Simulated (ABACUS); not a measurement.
Runs of ABACUS 3.10.1 on Ge2W. Symmetry: I4/mmm, No. 139, tetragonal system. The conventional cell has a = 3.320 Å, b = 3.320 Å, c = 8.192 Å, α = 90.00°, β = 90.00°, γ = 90.00°. W (site symmetry 4/mmm) is surrounded by 10 Ge at 2.72 to 2.73 Å. Around Ge (site symmetry 4mm) lie 5 Ge at 2.72 to 2.73 Å and 5 W at 2.72 to 2.73 Å. 

```csv
task,potentials or basis,cell,cutoff (eV),SCF threshold on the density,eigensolver,gap on the mesh (eV),pressure (GPa),V0 of scaled cells (Å³/atom),B0 (GPa),largest force (eV/Å)
equation of state,"PseudoDojo NC SR 0.4.1 PBE standard, plane waves",as given,1075,1e-08,dav,-,-,15.42,(b),-
single point,"PseudoDojo NC SR 0.4.1 PBE standard, TZDP LCAO (the cutoffs set its grid)",as given,1361,1e-07,genelpa,none,5.1,-,-,0.58
equation of state,"PseudoDojo NC SR 0.4.1 PBE standard, TZDP LCAO (the cutoffs set its grid)",as given,1361,1e-07,genelpa,-,-,15.46,(c),-
single point,"PseudoDojo NC SR 0.4.1 PBE standard, DZP LCAO (the cutoffs set its grid)","atoms moved at random, drawn with an rms of 0.05 Å",1361,1e-07,genelpa,none,6.3,-,-,0.78
equation of state,"PseudoDojo NC SR 0.4.1 PBE standard, DZP LCAO (the cutoffs set its grid)",as given,1361,1e-07,genelpa,-,-,15.57,169,-
single point,"PseudoDojo NC SR 0.4.1 PBE standard, DZP LCAO (the cutoffs set its grid)",as given,1361,1e-07,genelpa,none,6.3,-,-,(a)
```

Alike in all rows: level PBE; no spin polarisation; k mesh 11 × 11 × 11; smearing fermi-dirac 0.05 eV.

**Question.** Estimate the missing entries.

**Answer.** (a) 0.56; (b) 177; (c) 175.

Caveats: the cell's inner coordinates are idealised or old, which leaves forces on the atoms; the atomic orbitals were generated for these runs and aren't a published set (some runs); the basis of atomic orbitals isn't converged, which shifts pressures, moduli and gaps (some runs); the cell was scaled at fixed shape and fractional positions, which overstates the stiffness of a crystal with free parameters, most of all of layers and chains (some runs).

A k mesh can miss the band edges, and the runs leave out spin-orbit coupling on Ge, W.

A gap of «none» marks a metal or a gap under the smearing width.

Wall times with 3 atoms in the input: PBE single point (3 runs), 15 to 29 s each; PBE equation of state (3 runs), 99 s to 5.7 min each. They ran on 4 MPI ranks of AMD EPYC 9R45 (Zen 5) or Intel Xeon at 2.6 GHz (Ice Lake). Launch command: `OMP_NUM_THREADS=1 mpirun -np 4 abacus > log`. The times give a sense of scale, and aren't a controlled comparison. The hosts were shared with other jobs.
